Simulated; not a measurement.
# F (C2/m): how far a G0W0 gap depends on its settings, part 2 of 4

unnamed code, plane waves.

## Step 5: Starting from HSE06

The input, input.yaml:

```yaml
crystal:
  lattice:
    - [2.6007529824, -1.491677731, -0.0064268155]
    - [2.6007529824, 1.491677731, -0.0064268155]
    - [-2.078767434, 0.0, 6.7791881391]
  atoms:
    - { symbol: F, position: [0.5054012324, 0.5054012324, 0.4025726081] }
    - { symbol: F, position: [0.0852601561, 0.0852601561, 0.0971313427] }
    - { symbol: F, position: [0.4945987676, 0.4945987676, 0.5974273919] }
    - { symbol: F, position: [0.9147398439, 0.9147398439, 0.9028686573] }
kpoints:
  mp_grid: { grid: [6, 6, 2] }
hamiltonian:
  xc: hse06
scf:
  occupations: { method: fixed }
gw:
  n_empty_bands: 197
  ecut_chi: 140
  qp_bands: [v2, c2]
  qp_kpoints: band_edges
  screening: { model: contour_deformation }
```

Launch:

```console
> dft run input.yaml --threads 2 --pin off --max-ram 3686MiB --backend cpu --events-out ev --progress --plain --runs-dir out
```

What it wrote:

```text
Warning: RAYON_NUM_THREADS=2 ignored (pool sized by the plan → 2); use --threads N
Engine: dft, x86_64-unknown-linux-gnu
Pseudopotentials: kind: paw
Pseudopotential: F, paw, valence charge 7, recommended cutoff 420 eV (normal), F.paw
Functional definition: HSE06
  parameter a = 0.25
  parameter omega = 0.11/bohr
  exchange = pbe_x - a*pbe_x_sr(omega) + a*exact_x_sr(omega)
  correlation = pbe_c
davidson cushion auto → on  (no smearing: the cushion is to keep the highest requested band from converging to the state above it; pin scf.eigensolver.cushion to override)
Crystal: 4 atoms, lattice volume = 52.560 Å³
Basis set: ecut = 420 eV, 997 PW (Γ)
Bands: 18, of which v1, the nominal top of the filled ones, is band 14 counted from 1 (13 counted from 0)
Symmetry: 4 space group operations
Space group: C2/m (ITA 12), of the structure as read, at distance tolerance 3.7e-5 Å
k-points: 26 of 72
Non-local potential: F, projectors of the file, l = 0: 2, l = 1: 2, l = 2: 1
PAW form: soft (Blöchl's): semilocal exchange-correlation on the pseudo side does not see the compensation charge
PAW frozen core: F, regenerated for the run's functional, and the local potential with it (the file was generated under x = pbe(κ = 0.804, μ = 0.2195149727645171), c = pbe(β = 0.06672455060314922))
PAW one-centre angular grid: F, 110 points (default); XC on 64 Gauss nodes
Initial density: superposition of atomic densities (neutral atoms: chi_scale 0, normalization atom), corrected by the library's trained network
Initial wavefunctions: pseudopotential atomic-orbital guess
Functional: x = pbe(κ = 0.804, μ = 0.2195149727645171), c = pbe(β = 0.06672455060314922), warm-up for x = pbe(κ = 0.804, μ = 0.2195149727645171) + 0.25 (exact − pbe) at short range (hse, ω = 0.20786987370883472 Å⁻¹), c = pbe(β = 0.06672455060314922); HSE06 as pw.x's `hse` composes it (authors' and Libxc's form: `xc: wpbeh`)
SCF iter   1: F=—  HF=-3222.299640 eV  |F-HF|=—  |Δ(HF+E_count)|=         —  Δρ=3.76e-3  dr2=2.07e-3  ethr=1.77e-3  ⟨swp⟩=9.2  Hψ=2113  notcnv=0
preconditioner: auto → none  [insulator: Δε(μ)=2.649 eV  Ē_g=16.998 eV  n_scr=6 (ndim 8)  ℏωp=27.1 eV  f_vac=0.188]
SCF iter   2: F=-3222.301803 eV  HF=-3222.301233 eV  |F-HF|=5.70e-4  |Δ(HF+E_count)|=   1.59e-3  Δρ=1.68e-3  dr2=3.28e-4  ethr=7.40e-6  ⟨swp⟩=4.1  Hψ=1421  notcnv=0  defer=9
SCF 1 stopped early in 2 iterations: F = -3222.301803 eV  dr2 = 3.28e-4
Initial density: handed on by an earlier stage of this run
Initial wavefunctions: those handed on with the density
Functional: x = pbe(κ = 0.804, μ = 0.2195149727645171) + 0.25 (exact − pbe) at short range (hse, ω = 0.20786987370883472 Å⁻¹), c = pbe(β = 0.06672455060314922); HSE06 as pw.x's `hse` composes it (authors' and Libxc's form: `xc: wpbeh`)
Exchange kernel: α = 0.2500, screened, ω = 0.2079 Å⁻¹, Wigner–Seitz truncation, v(0) = 1032.9522 eV·Å³, q-mesh 6×6×2, nearest image of the exchange supercell L = 14.18 Å, pair-density grid 15×15×32, without the augmentation charges, whose exchange is taken in its separable form by FFT convolution over the k-point mesh (sized by the pseudopotential files, 18×18×48 at the most), smooth part of the exact exchange by density-matrix convolution
Frozen-core exchange: fock
SCF iter   1: F=—  HF=-3220.876975 eV  |F-HF|=—  |Δ(HF+E_count)|=         —  Δρ=9.27e-3  dr2=1.13e-2  ethr=1.17e-5  ⟨swp⟩=5.2  Hψ=2061  notcnv=0
preconditioner: auto → none  [insulator: Δε(μ)=5.820 eV  Ē_g=20.287 eV  n_scr=6 (ndim 8)  ℏωp=27.1 eV  f_vac=0.184]
SCF iter   2: F=—  HF=-3220.874080 eV  |F-HF|=—  |Δ(HF+E_count)|=   2.89e-3  Δρ=4.38e-3  dr2=3.21e-3  ethr=1.17e-5  ⟨swp⟩=2.5  Hψ=1064  notcnv=0
iter 3 solved again at ethr=2.48e-8 eV; its pass at ethr=7.78e-6 eV (dr2=6.94e-6 eV) is discarded
SCF iter   3: F=—  HF=-3220.873314 eV  |F-HF|=—  |Δ(HF+E_count)|=   7.66e-4  Δρ=1.25e-4  dr2=8.04e-4  ethr=2.48e-8  ⟨swp⟩=4.0  Hψ=2873  notcnv=0
eigensolver tolerance schedule: the retry pair's looser diagonalisation over-reported the residual by 0.69 of it (diagonalisation noise at 0.69 of the residual, at the tolerance the schedule requests for it); recorded, not acted on — ethr = c·dr2/N_el stays at c = 1.0e-1
SCF iter   4: F=—  HF=-3220.884161 eV  |F-HF|=—  |Δ(HF+E_count)|=   1.08e-2  Δρ=1.02e-3  dr2=1.66e-4  ethr=1.47e-8  ⟨swp⟩=5.0  Hψ=2137  notcnv=0
SCF iter   5: F=-3220.884095 eV  HF=-3220.884096 eV  |F-HF|=1.66e-6  |Δ(HF+E_count)|=   6.50e-5  Δρ=1.09e-4  dr2=1.12e-5  ethr=1.47e-8  ⟨swp⟩=4.0  Hψ=1916  notcnv=0
SCF 2 stopped early in 5 iterations: F = -3220.884095 eV  dr2 = 1.12e-5
hybrid outer 1: dexx = +1.192e-2 eV, tail = 7.51e-5 eV
Exchange kernel: α = 0.2500, screened, ω = 0.2079 Å⁻¹, Wigner–Seitz truncation, v(0) = 1032.9522 eV·Å³, q-mesh 6×6×2, nearest image of the exchange supercell L = 14.18 Å, pair-density grid 15×15×32, without the augmentation charges, whose exchange is taken in its separable form by FFT convolution over the k-point mesh (sized by the pseudopotential files, 18×18×48 at the most), smooth part of the exact exchange by density-matrix convolution
Frozen-core exchange: fock
SCF iter   1: F=—  HF=-3220.884550 eV  |F-HF|=—  |Δ(HF+E_count)|=         —  Δρ=1.81e-4  dr2=4.02e-6  ethr=1.34e-6  ⟨swp⟩=3.0  Hψ=1144  notcnv=0
preconditioner: auto → none  [insulator: Δε(μ)=5.864 eV  Ē_g=20.297 eV  n_scr=6 (ndim 8)  ℏωp=27.1 eV  f_vac=0.208]
iter 2 solved again at ethr=5.62e-10 eV; its pass at ethr=1.30e-8 eV (dr2=1.57e-7 eV) is discarded
SCF iter   2: F=—  HF=-3220.884549 eV  |F-HF|=—  |Δ(HF+E_count)|=   1.07e-6  Δρ=3.32e-5  dr2=3.52e-7  ethr=5.62e-10  ⟨swp⟩=2.7  Hψ=2368  notcnv=0
SCF iter   3: F=-3220.884551 eV  HF=-3220.884551 eV  |F-HF|=5.64e-8  |Δ(HF+E_count)|=   1.88e-6  Δρ=2.24e-5  dr2=9.10e-8  ethr=5.37e-10  ⟨swp⟩=3.8  Hψ=1532  notcnv=0
SCF 3 converged in 3 iterations: F = -3220.884551 eV  dr2 = 9.10e-8
hybrid outer 2: dexx = +2.691e-6 eV, tail = 2.49e-7 eV, Δε = 3.60e-3 eV (about 2.28e-4 eV left of the loop's levels)
NSCF: frozen V_eff on 26 k-points
Exchange-term sweep: 0 of 26 (spin, k) points
Exchange-term sweep: 2 of 26 (spin, k) points
Exchange-term sweep: 3 of 26 (spin, k) points
Exchange-term sweep: 4 of 26 (spin, k) points
Exchange-term sweep: 6 of 26 (spin, k) points
Exchange-term sweep: 7 of 26 (spin, k) points
Exchange-term sweep: 8 of 26 (spin, k) points
Exchange-term sweep: 10 of 26 (spin, k) points
Exchange-term sweep: 11 of 26 (spin, k) points
Exchange-term sweep: 12 of 26 (spin, k) points
Exchange-term sweep: 13 of 26 (spin, k) points
Exchange-term sweep: 15 of 26 (spin, k) points
Exchange-term sweep: 16 of 26 (spin, k) points
Exchange-term sweep: 17 of 26 (spin, k) points
Exchange-term sweep: 19 of 26 (spin, k) points
Exchange-term sweep: 20 of 26 (spin, k) points
Exchange-term sweep: 21 of 26 (spin, k) points
Exchange-term sweep: 23 of 26 (spin, k) points
Exchange-term sweep: 24 of 26 (spin, k) points
Exchange-term sweep: 25 of 26 (spin, k) points
Exchange-term sweep: 26 of 26 (spin, k) points
G₀W₀ screening: q 1/26
G₀W₀ screening: q 2/26 (q-point 3)
G₀W₀ screening: q 3/26 (q-point 4)
G₀W₀ screening: q 4/26 (q-point 5)
G₀W₀ screening: q 5/26 (q-point 6)
G₀W₀ screening: q 6/26 (q-point 11)
G₀W₀ screening: q 7/26 (q-point 12)
G₀W₀ screening: q 8/26 (q-point 13)
G₀W₀ screening: q 9/26 (q-point 14)
G₀W₀ screening: q 10/26 (q-point 15)
G₀W₀ screening: q 11/26 (q-point 16)
G₀W₀ screening: q 12/26 (q-point 21)
G₀W₀ screening: q 13/26 (q-point 22)
G₀W₀ screening: q 14/26 (q-point 7)
G₀W₀ screening: q 15/26 (q-point 8)
G₀W₀ screening: q 16/26 (q-point 9)
G₀W₀ screening: q 17/26 (q-point 10)
G₀W₀ screening: q 18/26 (q-point 17)
G₀W₀ screening: q 19/26 (q-point 18)
G₀W₀ screening: q 20/26 (q-point 19)
G₀W₀ screening: q 21/26 (q-point 20)
G₀W₀ screening: q 22/26 (q-point 23)
G₀W₀ screening: q 23/26 (q-point 24)
G₀W₀ screening: q 24/26 (q-point 2)
G₀W₀ screening: q 25/26
G₀W₀ screening: q 26/26
G₀W₀ self-energy: k 1/26
G₀W₀ self-energy: k 2/26
G₀W₀ self-energy: k 3/26
G₀W₀ self-energy: k 4/26
G₀W₀ self-energy: k 5/26
G₀W₀ self-energy: k 6/26
G₀W₀ self-energy: k 7/26
G₀W₀ self-energy: k 8/26
G₀W₀ self-energy: k 9/26
G₀W₀ self-energy: k 10/26
G₀W₀ self-energy: k 11/26
G₀W₀ self-energy: k 12/26
G₀W₀ self-energy: k 13/26
G₀W₀ self-energy: k 14/26
G₀W₀ self-energy: k 15/26
G₀W₀ self-energy: k 16/26
G₀W₀ self-energy: k 17/26
G₀W₀ self-energy: k 18/26
G₀W₀ self-energy: k 19/26
G₀W₀ self-energy: k 20/26
G₀W₀ self-energy: k 21/26
G₀W₀ self-energy: k 22/26
G₀W₀ self-energy: k 23/26
G₀W₀ self-energy: k 24/26
G₀W₀ self-energy: k 25/26
G₀W₀ self-energy: k 26/26
NSCF: frozen V_eff on 1 k-points
NSCF: frozen V_eff on 1 k-points
NSCF: frozen V_eff on 1 k-points
hybrid SCF converged: 2 outer / 8 inner (+2 warm-up), last move |dexx| = 2.69e-6 eV, tail = 2.49e-7 eV
Stability not checked: this state was not tested for a lower state beside it, because the functional holds exact exchange (a hybrid, or Hartree-Fock), whose exchange loop this test does not read (fock_operator; see scf.lower_state_search)
Free energy (F): -3220.884552 eV
Frozen-core exchange: fock
Harris-Foulkes:  -3220.884552 eV  (|F-HF|=5.64e-8)
Internal energy: -3220.884552 eV  (E = F + TS)
E sigma→0 (E₀):  -3220.884552 eV
Fermi energy:    -4.098911 eV
--- Per-component energies (eV) ---
  E_band       = -360.906483
  E_kinetic    = 815.361271
  E_local      = -2607.382176  (includes V_loc(G=0)·N_el)
  E_nonlocal   = 288.377280
  E_hartree    = 935.205260
  E_xc         = -250.469796
  E_vxc        = -318.199725  (∫ρ·V_xc dr)
  E_exx        = -103.112804  (= α·E_x^exact, valence–valence)
  E_paw        = -755.675651  (= ΣΔE_a)
  E_vpaw       = -203.249147  (= ΣTr[D̂ρ^β])
  E_aug_tail   = 0.008344  (compensation charges beyond the density's cutoff)
  E_ewald      = -1543.075488
  E_core_change = -0.120792  (= ΣΔE_core)
  E_smearing   = -0.000000  (= −TS)
  E_closure    = -0.000000  (closes the sum)
  Σ components = -3220.884552   (vs F -3220.884552, Δ=4.55e-13)
--- Band table (eV; the first three rows and the last of 26) ---
  k-point 0: bands = ["-31.0188", "-30.8275", "-24.3437", "-23.7961", "-10.5237", "-9.2779", "-7.6627", "-7.6550", "-7.5837", "-7.5522", "-4.5246", "-4.3398", "-4.2958", "-4.1594", "1.7649", "3.3553"]
  k-point 1: bands = ["-30.9549", "-30.8963", "-24.0888", "-24.0562", "-9.9526", "-9.9219", "-7.6259", "-7.6078", "-7.5830", "-7.5728", "-4.4644", "-4.4343", "-4.2386", "-4.2149", "2.5100", "2.5415"]
  k-point 2: bands = ["-30.9591", "-30.7906", "-24.2740", "-23.8011", "-10.4432", "-9.3480", "-8.0120", "-7.9189", "-7.7188", "-7.6453", "-4.5304", "-4.4333", "-4.4082", "-4.3206", "1.9408", "3.2766"]
  k-point 25: bands = ["-30.7409", "-30.6789", "-23.9988", "-23.9728", "-10.0339", "-10.0305", "-8.7782", "-8.7692", "-7.9493", "-7.9110", "-4.8766", "-4.8131", "-4.3165", "-4.2863", "2.6766", "2.6936"]
  guard bands above this table: 2 of the run's 18 bands. The solve was not asked for them (output.publish_guard_bands: true or output.eigenvalues: true publishes all)
--- G₀W₀: contour deformation, 6 samples at zero and on the imaginary axis and 1 off it, 72 q-points, 197 empty bands' worth ---
  eigenvalues of the whole cell's RPA ε∞ on this k-mesh (on a slab, of 1 + 4πα/V) = 1.4560, 1.5108, 1.9474; static W/v taken at q = 0 is 0.606039
  gw.qp_kpoints: band_edges: 26 of 26 stored k-points solved, in 1 pass; an edge of the gap read off the rows below is read off those points alone
  `?` marks the rows in doubt; gw_qp.tsv's column doubts and the gw_qp event give each row's grounds
    ik  band        ε_KS         Σx   Σc(E_QP)       V_xc       Z   E_QP_lin       E_QP  E_QP is
     0    13     -4.2958   -34.2916     4.9281   -27.5359  0.8418    -6.1491    -6.1234  root
     0    14     -4.1594   -34.4260     4.9204   -27.7029  0.8423    -5.9865    -5.9620  root
     0    15      1.7649   -15.6731    -3.0003   -21.7905  0.8631     4.9369     4.8819  root
     0    16      3.3553   -17.5243    -3.6486   -24.6705  0.8418     6.9807     6.8530  root ?
     1    13     -4.2386   -34.3786     4.9281   -27.6326  0.8421    -6.0817    -6.0565  root
     1    14     -4.2149   -34.3436     4.9208   -27.6105  0.8420    -6.0523    -6.0273  root
     1    15      2.5100   -16.3539    -3.2572   -22.8781  0.8550     5.8556     5.7769  root
     1    16      2.5415   -16.4396    -3.2502   -22.9531  0.8547     5.8833     5.8048  root
     2    13     -4.4082   -33.9535     4.8854   -27.2333  0.8420    -6.2692    -6.2430  root
     2    14     -4.3206   -34.1386     4.9010   -27.4107  0.8421    -6.1731    -6.1474  root
     2    15      1.9408   -16.0082    -3.0383   -22.2148  0.8608     5.1692     5.1091  root
     2    16      3.2766   -17.4540    -3.6042   -24.5427  0.8431     6.8825     6.7610  root ?
     3    13     -4.3584   -34.0774     4.9002   -27.3417  0.8419    -6.2200    -6.1938  root
     3    14     -4.2702   -34.2779     4.9206   -27.5366  0.8421    -6.1161    -6.0908  root
     3    15      2.4186   -16.4441    -3.2179   -22.9339  0.8554     5.7665     5.6905  root
     3    16      2.7543   -16.7680    -3.3472   -23.4528  0.8513     6.1830     6.0919  root
     4    13     -4.5013   -33.9530     4.9110   -27.1956  0.8411    -6.3749    -6.3477  root
     4    14     -4.4220   -34.0087     4.9051   -27.2620  0.8416    -6.2902    -6.2636  root
     4    15      2.3349   -16.6041    -3.1660   -23.0530  0.8556     5.6919     5.6177  root
     4    16      3.0615   -17.2873    -3.4915   -24.2281  0.8461     6.6180     6.5108  root ?
     5    13     -4.5469   -33.8215     4.8784   -27.0920  0.8412    -6.4253    -6.3979  root
     5    14     -4.2765   -34.2453     4.9169   -27.5077  0.8420    -6.1225    -6.0972  root
     5    15      2.4077   -16.6086    -3.2265   -23.1490  0.8546     5.7997     5.7216  root
     5    16      2.9522   -17.1022    -3.4383   -23.9558  0.8479     6.4676     6.3675  root ?
     6    13     -4.5111   -33.9131     4.9013   -27.1662  0.8412    -6.3839    -6.3567  root
     6    14     -4.4663   -33.9483     4.9137   -27.1831  0.8414    -6.3450    -6.3177  root
     6    15      2.7187   -16.9730    -3.3413   -23.6976  0.8505     6.1950     6.1020  root
     6    16      2.7582   -17.0793    -3.3376   -23.7991  0.8501     6.2338     6.1405  root
     7    13     -4.5855   -33.7706     4.8783   -27.0342  0.8410    -6.4713    -6.4435  root
     7    14     -4.2792   -34.2366     4.9159   -27.4993  0.8420    -6.1260    -6.1006  root
     7    15      2.4126   -16.6612    -3.2374   -23.2324  0.8542     5.8258     5.7464  root
     7    16      3.0212   -17.1959    -3.4735   -24.1090  0.8467     6.5655     6.4608  root ?
     8    13     -4.3495   -34.2025     4.9251   -27.4419  0.8416    -6.2111    -6.1849  root
     8    14     -4.1426   -34.4571     4.9224   -27.7348  0.8424    -5.9667    -5.9425  root
     8    15      1.9781   -15.9793    -3.0462   -22.1894  0.8607     5.2024     5.1419  root
     8    16      3.1956   -17.3719    -3.5602   -24.3999  0.8443     6.7790     6.6635  root ?
     9    13     -4.3069   -34.2388     4.9209   -27.4910  0.8419    -6.1596    -6.1338  root
     9    14     -4.1827   -34.4257     4.9267   -27.6907  0.8421    -6.0156    -5.9909  root
     9    15      2.2721   -16.2940    -3.1578   -22.6883  0.8572     5.5788     5.5086  root
     9    16      2.8684   -16.8799    -3.3988   -23.6428  0.8497     6.3303     6.2324  root
    10    13     -4.4810   -33.9605     4.9113   -27.1982  0.8413    -6.3591    -6.3319  root
    10    14     -4.2830   -34.2166     4.9110   -27.4824  0.8422    -6.1316    -6.1061  root
    10    15      2.2852   -16.4548    -3.1409   -22.8486  0.8566     5.6095     5.5381  root
    10    16      3.0125   -17.2407    -3.4691   -24.1505  0.8467     6.5575     6.4532  root ?
    11    13     -4.3623   -34.0866     4.9040   -27.3484  0.8418    -6.2227    -6.1965  root
    11    14     -4.2985   -34.2292     4.9169   -27.4874  0.8421    -6.1488    -6.1233  root
    11    15      2.3078   -16.4954    -3.1683   -22.9382  0.8561     5.6554     5.5824  root
    11    16      2.9674   -17.0970    -3.4451   -23.9586  0.8477     6.4849     6.3839  root ?
    12    13     -4.5181   -33.8959     4.9021   -27.1412  0.8414    -6.3980    -6.3707  root
    12    14     -4.4888   -33.8909     4.9011   -27.1369  0.8414    -6.3689    -6.3416  root
    12    15      2.6660   -16.9004    -3.3037   -23.5638  0.8514     6.1150     6.0257  root
    12    16      2.7684   -17.0718    -3.3599   -23.8291  0.8498     6.2609     6.1658  root
    13    13     -4.6099   -33.6776     4.8707   -26.9362  0.8414    -6.5087    -6.4806  root
    13    14     -4.3376   -34.1285     4.9100   -27.3910  0.8420    -6.1908    -6.1651  root
    13    15      2.4387   -16.7126    -3.2293   -23.2722  0.8540     5.8488     5.7690  root
    13    16      2.9758   -17.1734    -3.4491   -24.0550  0.8473     6.5107     6.4084  root ?
    14    13     -4.5614   -33.8494     4.9003   -27.0956  0.8409    -6.4424    -6.4147  root
    14    14     -4.4296   -33.9769     4.8981   -27.2382  0.8416    -6.2968    -6.2702  root
    14    15      2.4701   -16.7946    -3.2360   -23.3675  0.8535     5.8880     5.8069  root
    14    16      2.9945   -17.2148    -3.4553   -24.1059  0.8470     6.5335     6.4302  root ?
    15    13     -4.5662   -33.7736     4.8813   -27.0429  0.8411    -6.4430    -6.4155  root
    15    14     -4.3236   -34.1742     4.9173   -27.4309  0.8419    -6.1753    -6.1496  root
    15    15      2.5703   -16.8178    -3.2885   -23.4640  0.8524     6.0136     5.9279  root
    15    16      2.8772   -17.1001    -3.4075   -23.9154  0.8486     6.3860     6.2850  root ?
    16    13     -4.5218   -33.9388     4.9104   -27.1834  0.8409    -6.3942    -6.3669  root
    16    14     -4.3621   -34.0904     4.8971   -27.3644  0.8418    -6.2170    -6.1911  root
    16    15      2.1579   -16.4044    -3.1118   -22.7632  0.8576     5.4729     5.4048  root
    16    16      3.2092   -17.4048    -3.5667   -24.4469  0.8440     6.8013     6.6846  root ?
    17    13     -4.4835   -33.9262     4.8901   -27.2013  0.8413    -6.3450    -6.3183  root
    17    14     -4.2944   -34.2398     4.9229   -27.4946  0.8419    -6.1421    -6.1167  root
    17    15      2.6489   -16.7645    -3.3243   -23.4412  0.8519     6.0900     6.0013  root
    17    16      2.6911   -16.8904    -3.3158   -23.5560  0.8514     6.1298     6.0409  root
    18    13     -4.4608   -34.0135     4.9184   -27.2415  0.8413    -6.3416    -6.3143  root
    18    14     -4.1122   -34.5055     4.9253   -27.7833  0.8424    -5.9331    -5.9091  root
    18    15      2.3902   -16.5301    -3.1893   -23.0027  0.8552     5.7496     5.6735  root
    18    16      2.8883   -17.1333    -3.4161   -23.9664  0.8483     6.4071     6.3053  root ?
    19    13     -4.3442   -34.1762     4.9195   -27.4230  0.8418    -6.2039    -6.1778  root
    19    14     -4.2198   -34.3625     4.9250   -27.6233  0.8420    -6.0589    -6.0339  root
    19    15      2.3573   -16.6233    -3.1648   -23.0722  0.8554     5.7160     5.6414  root
    19    16      2.9326   -17.1118    -3.4302   -23.9550  0.8479     6.4501     6.3457  root ?
    20    13     -4.5707   -33.7120     4.8720   -26.9774  0.8414    -6.4610    -6.4332  root
    20    14     -4.2583   -34.2502     4.9131   -27.5157  0.8423    -6.1049    -6.0797  root
    20    15      2.6003   -16.7644    -3.2833   -23.3928  0.8523     6.0317     5.9454  root
    20    16      2.7478   -17.0259    -3.3570   -23.7821  0.8500     6.2413     6.1470  root
    21    13     -4.4208   -33.9879     4.9041   -27.2389  0.8417    -6.2923    -6.2656  root
    21    14     -4.3695   -34.1137     4.9122   -27.3637  0.8419    -6.2335    -6.2073  root
    21    15      2.5316   -16.8557    -3.2359   -23.4288  0.8529     5.9515     5.8687  root
    21    16      2.8515   -17.1087    -3.3836   -23.8963  0.8488     6.3550     6.2555  root
    22    13     -4.5674   -33.7458     4.8943   -26.9806  0.8417    -6.4662    -6.4383  root
    22    14     -4.5083   -33.8083     4.8767   -27.0793  0.8416    -6.3878    -6.3606  root
    22    15      2.6125   -16.9289    -3.3033   -23.6100  0.8516     6.0784     5.9903  root
    22    16      2.8249   -17.0215    -3.3805   -23.7984  0.8493     6.3194     6.2213  root
    23    13     -4.6406   -33.6022     4.8764   -26.8555  0.8412    -6.5392    -6.5108  root
    23    14     -4.4081   -34.0112     4.9041   -27.2679  0.8418    -6.2736    -6.2473  root
    23    15      2.7095   -16.9536    -3.3413   -23.6831  0.8506     6.1907     6.0977  root
    23    16      2.7472   -17.0811    -3.3277   -23.7923  0.8501     6.2236     6.1307  root
    24    13     -4.5188   -33.9159     4.9147   -27.1390  0.8412    -6.4088    -6.3809  root
    24    14     -4.0989   -34.5255     4.9263   -27.8036  0.8425    -5.9184    -5.8944  root
    24    15      2.5732   -16.6918    -3.2819   -23.3157  0.8527     6.0007     5.9153  root
    24    16      2.7304   -16.9908    -3.3503   -23.7375  0.8503     6.2202     6.1268  root
    25    13     -4.3165   -34.2493     4.9249   -27.4941  0.8419    -6.1727    -6.1469  root
    25    14     -4.2863   -34.2235     4.9178   -27.4819  0.8418    -6.1356    -6.1100  root
    25    15      2.6766   -16.9752    -3.3025   -23.6494  0.8510     6.1387     6.0482  root
    25    16      2.6936   -17.0338    -3.2868   -23.6834  0.8509     6.1460     6.0565  root
```

Run time: 2.9 min. Hardware: 2 threads of Intel Xeon Platinum 8375C at 2.90GHz (Ice Lake), shared host; peak memory 1.3 GiB.

On its 6×6×2 mesh the gap goes from 5.86 eV (HSE06) to 10.78 eV, a shift of +4.92 eV, with 197 empty bands and a screening cutoff of 140 eV. The renormalisation factors Z of the two edge bands lie between 0.84 and 0.86.

(Continued in part 3 of 4.)
